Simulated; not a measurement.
**LiNd: one candidate of a structure search**

Where does this trial cell of LiNd go when cell and atoms are let free?

Method: DFT PBE, scalar-relativistic, plane waves, PAW; 4f electrons in the core of a trivalent norm-conserving potential.

## Step 1: Starting point

It takes space group F-43m (No. 216, cubic). Conventional cell: a = 5.544 Å, b = 5.544 Å, c = 5.544 Å, α = 90.00°, β = 90.00°, γ = 90.00°. Around Li (site symmetry -43m) lie 4 Nd at 2.40 Å. Nd (site symmetry -43m) is surrounded by 4 Li at 2.40 Å.

Coordinates:

```
Li Nd
1.0
     0.00000    2.77224    2.77224
     2.77224    0.00000    2.77224
     2.77224    2.77224    0.00000
Li Nd
1 1
Direct
  0.75000 0.75000 0.75000
  0.00000 0.00000 0.00000
```

A structure generator made this guess: species swapped into a database cell of HgSe (F-43m, No. 216), with Nd on the Hg sites and Li on the Se sites. Lengths come from tabulated atomic sizes and are only a guess.

## Step 2: The guess as it stands, on a coarse mesh

Input file input.yaml:

```yaml
crystal:
  lattice:
    - [0.0, 2.77224095, 2.77224095]
    - [2.77224095, 0.0, 2.77224095]
    - [2.77224095, 2.77224095, 0.0]
  atoms:
    - { symbol: Li, position: [0.75, 0.75, 0.75] }
    - { symbol: Nd, position: [0.0, 0.0, 0.0] }
basis:
  ecutwfc: 660
kpoints:
  mp_grid: { grid: [6, 6, 6] }
hamiltonian:
  xc: pbe
  pseudopotentials:
    kind: paw
    paw: { Nd: "pseudopotentials/pbe/nc/lanthanide_3plus/Nd.nc.paw" }
scf:
  occupations: { method: gaussian, width: 0.1 }
  lower_state_search: "off"
output:
  forces: true
  stress: true
  eigenvalues: true
```

Command:

```console
> dft run input.yaml --threads 1 --pin off --max-ram 2560MiB --backend cpu --events-out ev --progress --plain --runs-dir out
```

Standard output, shortened:

```text
[...]
SCF converged after 6 iterations
Free energy (F): -1241.356605 eV
[...]
E sigma→0 (E₀):  -1241.349738 eV
Entropy (-TS):   -0.013735 eV (-6.868 meV/atom)
Fermi energy:    9.865079 eV
[...]
--- Forces (eV/Å), atoms counted from 1 ---
  atom   1  Li    -0.00000000     0.00000000    -0.00000000
  atom   2  Nd    -0.00000000     0.00000000    -0.00000000
[...]
--- Stress (GPa, compression-positive) ---
       13.946425       0.000000      -0.000000
       -0.000000      13.946425      -0.000000
        0.000000      -0.000000      13.946425
  P = ⅓ Tr σ = 13.9464 GPa (139.464 kbar)
--- Band table (eV; the first three rows and the last of 16) ---
  k-point 0: bands = ["-38.3502", "-28.1248", "-9.0974", "-9.0974", "-9.0974", "6.1182", "9.6111", "9.6111", "9.6111", "12.6479", "12.6479"]
[...]
```

Run time: 1.6 s. Hardware: 1 thread of Arm Neoverse V1, shared host; peak memory 0.28 GiB.

The probe gives pressure 13.9 GPa, largest force 0.00 eV/Å, gap on this mesh none (metal). A cheap, loose relaxation comes first.

(Continued in part 2 of 3.)
